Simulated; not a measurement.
# F on a Ta(111) slab cut from the Im-3m phase: a line through a two-coordinate scan, part 2 of 2

How does the energy of F on a Ta(111) slab cut from the Im-3m phase (6 atoms of substrate and one adsorbate in a 1 × 1 cell) vary with height of F7 above the plane of Ta6, at position of F7 along the long diagonal of the hexagonal surface cell, from above Ta6 = 1.77 Å?

DFT LDA, scalar-relativistic, plane waves, PAW. Earlier steps stand in the parts before.

## (7) Grid point (1.77 Å, 3.33 Å)

input.yaml

```yaml
crystal:
  lattice:
    - [4.6002247516, 0.0, 0.0]
    - [-2.3001123758, 3.983911498, 0.0]
    - [0.0, 0.0, 21.4017722141]
  atoms:
    - { symbol: Ta, position: [0.6666666667, 0.3333333333, 0.1869004099] }
    - { symbol: Ta, position: [0.3333333333, 0.6666666667, 0.2307760729] }
    - { symbol: Ta, position: [0.0, 0.0, 0.274651736] }
    - { symbol: Ta, position: [0.6666666667, 0.3333333333, 0.3157775353] }
    - { symbol: Ta, position: [0.3333333333, 0.6666666667, 0.3543568624] }
    - { symbol: Ta, position: [0.0, 0.0, 0.3925736677] }
    - { symbol: F, position: [0.2222222222, -0.2222222222, 0.548168259], spin: 1.0 }
basis:
  ecutwfc: 420
kpoints:
  mp_grid: { grid: [6, 6, 1] }
hamiltonian:
  xc: lda
  pseudopotentials: { kind: paw, paw: { folder: soft_1 } }
scf:
  occupations: { method: gaussian, width: 0.1 }
output:
  forces: true
  eigenvalues: true
  populations: true
  write_density: true
  write_potential: true
  elf: true
  volumetric_format: npy
magnetization:
  spin_polarized: true
efield:
  axis: 3
  dipole_correction: true
  ramp_width: 0.04
```

The run is started by

```
dft run input.yaml --threads 2 --pin off --max-ram 6144MiB --backend cpu --events-out ev --progress --plain --runs-dir out
```

Log (excerpt; [...] marks lines left out):

```text
Warning: <dir> the record states the generating functional pbe (its physics header spells it `PBE`), which answers neither for hamiltonian.xc's functional nor for the lda family's — results may be inconsistent (PPs are generated against a specific XC)
[...]
Warning: RAYON_NUM_THREADS=2 ignored (pool sized by the plan → 2); use --threads N
[...]
Pseudopotentials: kind: paw
Pseudopotential: Ta, paw, valence charge 13, recommended cutoff 420 eV (normal), <dir>
Pseudopotential: F, paw, valence charge 7, recommended cutoff 420 eV (normal), <dir>
Functional definition: SPW92
[...]
Crystal: 7 atoms, lattice volume = 392.228 Å³
Basis set: ecut = 420 eV, 7721 PW (Γ)
Bands: 52, of which v1, the nominal top of the filled ones, is band 43 counted from 1 (42 counted from 0)
Symmetry: 2 space group operations
k-points: 13 of 36 (time reversal used)
[...]
Starting moments: Σ|m| = 1 μB on 1 of 7 sites
[...]
WARN: The output density's exchange-correlation potential varies sharply where the density is thin. Do not read a vacuum level from v_tot or v_xc, or from such a field of the output density. On a cell that repeats whose density bears no net charge and no dipole along the vacuum's axis use [...]
Spin contamination: 0.0555 ħ² per cell (⟨S²⟩ above its minimum at these occupations)
[...]
Free energy (F): -58883.250806 eV
[...]
E sigma→0 (E₀):  -58883.211139 eV
Entropy (-TS):   -0.079334 eV (-11.333 meV/atom)
Fermi energy:    0.298620 eV
Dipole field:    D = -0.292199 V/Å  (p = -0.633367 e·Å, saw-weighted, corrected)
Work function:   Φ+ = 9.9937 eV   Φ− = 3.7401 eV
Levels:          The Fermi level and band energies are counted from a zero that moves with the ramp; work functions are not
[...]
--- Forces (eV/Å), atoms counted from 1 ---
  atom   1  Ta    -0.00258716     0.00149370     2.19407929
  atom   2  Ta    -0.00397514     0.00229505    -0.35898622
  atom   3  Ta    -0.00163039     0.00094131    -2.22817160
  atom   4  Ta    -0.02586429     0.01493276    -0.03854093
  atom   5  Ta    -0.02363476     0.01364553     0.01193497
  atom   6  Ta     0.16454895    -0.09500238     1.39125957
  atom   7  F     -0.10686229     0.06169697    -0.97201343
[...]
--- Band table (eV; the first three rows and the last of 26) ---
[...]
--- Löwdin populations: 7 sites ---
  site symbol       q [e]    m [muB]
     0     Ta     12.9601     0.0275
     1     Ta     13.0379     0.0096
     2     Ta     12.8433     0.0019
     3     Ta     12.7912     0.0006
     4     Ta     12.9242    -0.0073
     5     Ta     12.7399    -0.0243
     6      F      7.3211     0.5930
  spilling = 0.004498 (of n_electrons = 85.000000)
```

Wall time 2.7 min (2 threads of Arm Neoverse N1, shared host); peak memory 0.73 GiB.

From the log: work function 9.99 eV (top face), 3.74 eV (bottom face); dipole along +c -0.633 e·Å per cell.

Site by site:

```csv
atom,moment in the atom's sphere (μB),Löwdin electrons
Ta1,0.02,12.96
Ta2,0.01,13.04
Ta3,0.00,12.84
Ta4,0.00,12.79
Ta5,0.00,12.92
Ta6,-0.01,12.74
F7,0.59,7.32
```

The Löwdin counts miss 0.38 of the 85 electrons, which the atomic orbitals do not span, so they are no charges.

Axes a, b and c in the maps are those of this run's conventional cell (a, b, c = 7.968, 4.600, 21.402 Å).

Density in a lattice plane of the grid's cell (edges 7.97 and 21.40 Å, at 0.000 of the third edge), which holds Ta and F.

Values in e/Å³, 12 rows by 6 columns:
```
0.00 0.00 0.00 0.00 0.00 0.00
0.00 0.00 0.00 0.00 0.00 0.00
0.00 0.00 0.00 0.00 0.00 0.00
0.00 0.00 0.00 0.00 0.00 0.00
0.00 0.41 0.09 0.00 0.00 0.00
0.01 0.14 0.04 0.00 0.00 0.00
4.27 0.16 0.16 0.07 0.04 0.12
0.58 0.29 4.35 0.35 4.59 0.31
4.07 0.33 4.44 0.27 0.40 0.26
0.04 0.08 0.16 0.19 4.52 0.13
0.00 0.00 0.00 0.01 0.01 0.00
0.00 0.00 0.00 0.00 0.00 0.00
```
Columns run along the first of these edges and rows up along the second, over one cell in 6 and 12 even steps from the bottom left corner. Atoms in the plane (fractional): Ta at (0.67, 0.19), Ta at (0.33, 0.23), Ta at (0.00, 0.27), Ta at (0.67, 0.32), Ta at (0.33, 0.35), Ta at (0.00, 0.39), F at (0.22, 0.55).

ELF in the same plane.

Ten even steps from '0' (0.00) to '9' (0.75):
```
00000000
00000000
00000000
00000000
00000000
00000000
00000000
03610000
09840000
04710000
30111000
14244344
55974835
92543993
93894462
25495884
14443842
01221110
00000000
00000000
```
Columns run along the first of these edges and rows up along the second, over one cell in 8 and 20 even steps from the bottom left corner. Atoms in the plane (fractional): Ta at (0.67, 0.19), Ta at (0.33, 0.23), Ta at (0.00, 0.27), Ta at (0.67, 0.32), Ta at (0.33, 0.35), Ta at (0.00, 0.39), F at (0.22, 0.55).

Both are smooth fields of the valence electrons: close to the nuclei they are not physical.

Spin density (up less down) in a lattice plane of the grid's cell (edges 7.97 and 21.40 Å, at 0.000 of the third edge), which holds Ta and F.

Values in e/Å³, 12 rows by 6 columns:
```
0.00 0.00 0.00 0.00 0.00 0.00
0.00 0.00 0.00 0.00 0.00 0.00
0.00 0.00 0.00 0.00 0.00 0.00
0.00 0.00 0.00 0.00 0.00 0.00
0.00 0.02 0.00 0.00 0.00 0.00
0.00 0.00 0.00 0.00 0.00 0.00
0.00 0.00 0.00 0.00 0.00 0.00
0.00 0.00 0.00 0.00 0.00 0.00
0.00 0.00 0.00 0.00 0.00 0.00
0.00 0.00 0.00 0.00 0.00 0.00
0.00 0.00 0.00 0.00 0.00 0.00
0.00 0.00 0.00 0.00 0.00 0.00
```
Columns run along the first of these edges and rows up along the second, over one cell in 6 and 12 even steps from the bottom left corner. Atoms in the plane (fractional): Ta at (0.67, 0.19), Ta at (0.33, 0.23), Ta at (0.00, 0.27), Ta at (0.67, 0.32), Ta at (0.33, 0.35), Ta at (0.00, 0.39), F at (0.22, 0.55).

Maxima of ELF outside the ion cores: 0.83 in the shell around F, 0.5 Å from F; 0.58 between the atoms, 1.6 Å from Ta; 0.56 on the Ta–Ta line, 1.7 Å from Ta.

## (8) Point (1.77 Å, 4.03 Å)

Edit input.yaml of step 7 so:

```diff
@@ -12,3 +12,3 @@
     - { symbol: Ta, position: [0.0, 0.0, 0.3925736677] }
-    - { symbol: F, position: [0.2222222222, -0.2222222222, 0.548168259], spin: 1.0 }
+    - { symbol: F, position: [0.2222222222, -0.2222222222, 0.5808758307], spin: 1.0 }
 basis:
@@ -26,6 +26,2 @@
   populations: true
-  write_density: true
-  write_potential: true
-  elf: true
-  volumetric_format: npy
 magnetization:
```

The run is started by

```
dft run input.yaml --threads 2 --pin off --max-ram 6144MiB --backend cpu --events-out ev --progress --plain --runs-dir out
```

Log (excerpt; [...] marks lines left out):

```text
Warning: <dir> the record states the generating functional pbe (its physics header spells it `PBE`), which answers neither for hamiltonian.xc's functional nor for the lda family's — results may be inconsistent (PPs are generated against a specific XC)
[...]
Warning: RAYON_NUM_THREADS=2 ignored (pool sized by the plan → 2); use --threads N
[...]
Pseudopotentials: kind: paw
Pseudopotential: Ta, paw, valence charge 13, recommended cutoff 420 eV (normal), <dir>
Pseudopotential: F, paw, valence charge 7, recommended cutoff 420 eV (normal), <dir>
Functional definition: SPW92
[...]
Crystal: 7 atoms, lattice volume = 392.228 Å³
Basis set: ecut = 420 eV, 7721 PW (Γ)
Bands: 52, of which v1, the nominal top of the filled ones, is band 43 counted from 1 (42 counted from 0)
Symmetry: 2 space group operations
k-points: 13 of 36 (time reversal used)
[...]
Starting moments: Σ|m| = 1 μB on 1 of 7 sites
[...]
Entropy (-TS):   -0.090865 eV (-12.981 meV/atom)
Fermi energy:    0.290698 eV
Dipole field:    D = -0.295603 V/Å  (p = -0.640745 e·Å, saw-weighted, corrected)
Work function:   Φ+ = 10.0676 eV   Φ− = 3.7411 eV
Levels:          The Fermi level and band energies are counted from a zero that moves with the ramp; work functions are not
[...]
--- Forces (eV/Å), atoms counted from 1 ---
  atom   1  Ta    -0.00120001     0.00069283     2.18407047
  atom   2  Ta    -0.00017016     0.00009824    -0.30733488
  atom   3  Ta    -0.00033506     0.00019345    -2.16728001
  atom   4  Ta    -0.00574609     0.00331751    -0.00935025
  atom   5  Ta    -0.00404302     0.00233424    -0.10170879
  atom   6  Ta     0.03664944    -0.02115957     0.84932627
  atom   7  F     -0.02517179     0.01453294    -0.44819855
[...]
--- Band table (eV; the first three rows and the last of 26) ---
[...]
--- Löwdin populations: 7 sites ---
  site symbol       q [e]    m [muB]
     0     Ta     12.9626     0.0134
     1     Ta     13.0319     0.0049
     2     Ta     12.8396     0.0008
     3     Ta     12.7941     0.0006
     4     Ta     12.9548    -0.0029
     5     Ta     12.8039    -0.0123
     6      F      7.2479     0.7299
  spilling = 0.004295 (of n_electrons = 85.000000)
```

Wall time 3.8 min (2 threads of Arm Neoverse N1, shared host); peak memory 1.2 GiB.

This gives work function 10.07 eV (top face), 3.74 eV (bottom face); dipole along +c -0.641 e·Å per cell.

## (9) Results

What follows sums up all 2 parts.

```
height of F7 above the plane of Ta6 (Å)  step  energy (eV)  slope (eV per Å)  magnetic moment (μB per cell)  work function of the top face (eV)  dipole moment (e·Å)
                                   1.30     3         0.00              1.39                           0.00                                5.04                −0.13
                                   1.87     4         1.41              3.05                           0.00                                7.72                −0.40
                                   2.43     5         3.09              2.74                           0.00                                9.65                −0.60
                                   2.83     6         4.00              1.79                           0.38                                9.92                −0.63
                                   3.33     7         4.67              0.97                           0.59                                9.99                −0.63
                                   4.03     8         5.14              0.45                           0.73                               10.07                −0.64
```

Energies count from the lowest point of the line. Slopes come from the forces (and the stress, where the cell changes), not from differences of energies.

What this shows: Along this line the energy keeps falling to 1.30 Å, the edge of the range. The highest point computed, at 4.03 Å, lies 5.14 eV above the lowest. This is one cut through a surface in two coordinates; the map's lowest point lies off it. The host is rigid and the atom is kept to this plane, so wells and barriers of the map are not those of diffusion. The runs treat Ta without spin-orbit coupling.
